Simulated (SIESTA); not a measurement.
**HfTaNO3 under changes of volume**

One of the cells (11.383 Å³/atom); the others are scaled copies at fixed shape and fractional positions:

```
CELL_PARAMETERS angstrom
3.54679 0.00000 0.00000
0.00000 3.61336 0.00000
0.00000 0.00000 5.32931
ATOMIC_POSITIONS crystal
Ta 0.50000 0.50000 0.76067
Hf 0.00000 0.00000 0.23807
O 0.00000 0.50000 0.05921
O 0.50000 0.00000 0.43836
O 0.00000 0.50000 0.57461
N 0.50000 0.00000 0.92908
```

The cell comes from a database or a generator and needn't be the stable form of this composition.

```yaml
Program: SIESTA 5.4.2
Functional: PBEsol
Potentials_or_basis: PseudoDojo 0.4 standard (PBEsol files)
Basis: DZP (energy shift 0.003 Ry; two zetas on semicore shells)
Grid_cutoff: 800 Ry
Energy_shift: 0.003 Ry
k_mesh: 8 × 8 × 5
Occupations: fermi-dirac, width 0.05 eV
Spin: no spin polarisation
```

```tsv
volume (Å³/atom)	energy over the lowest point (meV/atom)	pressure (GPa)	gap on the mesh (eV)	largest force (eV/Å)
10.490	21.67	14.3	1.78	0.688
10.714	?	?	?	?
10.937	0.00	1.7	1.71	0.352
11.383	9.96	-8.5	1.65	0.129
11.606	24.85	-12.8	1.62	0.244
11.830	45.54	-16.8	1.58	0.383
```

What does the run at 10.714 Å³/atom give?

Energy over the lowest point 6.43 meV/atom; pressure 7.7 GPa; gap on the mesh 1.75 eV; largest force 0.512 eV/Å.

Worked out: A Birch-Murnaghan fit of order 3 (a polynomial in V^(-2/3)) to the other rows has its minimum at 11.00 Å³/atom with B0 = V·E''(V) = 270 GPa and B' = 4.3 at fixed shape and positions, which overstates the stiffness. It gives 6.41 meV/atom at 10.714 Å³/atom, against the run's 6.43, and -dE/dV = 7.6 GPa, against 7.7. A straight line through the other rows of the gap, of slope -1.63 eV per unit of ln V, gives 1.75 eV, against the run's 1.75.

Energies are extrapolated to zero smearing.

Caveats: short orbitals over semicore shells can move pressures by several GPa; spin-orbit coupling is left out, which moves the levels of the heavy elements; an odd mesh through Γ misses points on the zone boundary, where band edges often lie; the basis of atomic orbitals isn't converged, which shifts pressures, moduli and gaps.

Timing: 6 timed runs behind this (PBEsol single point; inputs of 6 atoms) took 2.1 to 2.3 min of wall time each (median 2.3 min), on one thread of Arm Neoverse V2. Launch command of the longest: `siesta HfTaNO3.fdf > HfTaNO3.out 2>&1`. The hosts were shared, so the times are rough.
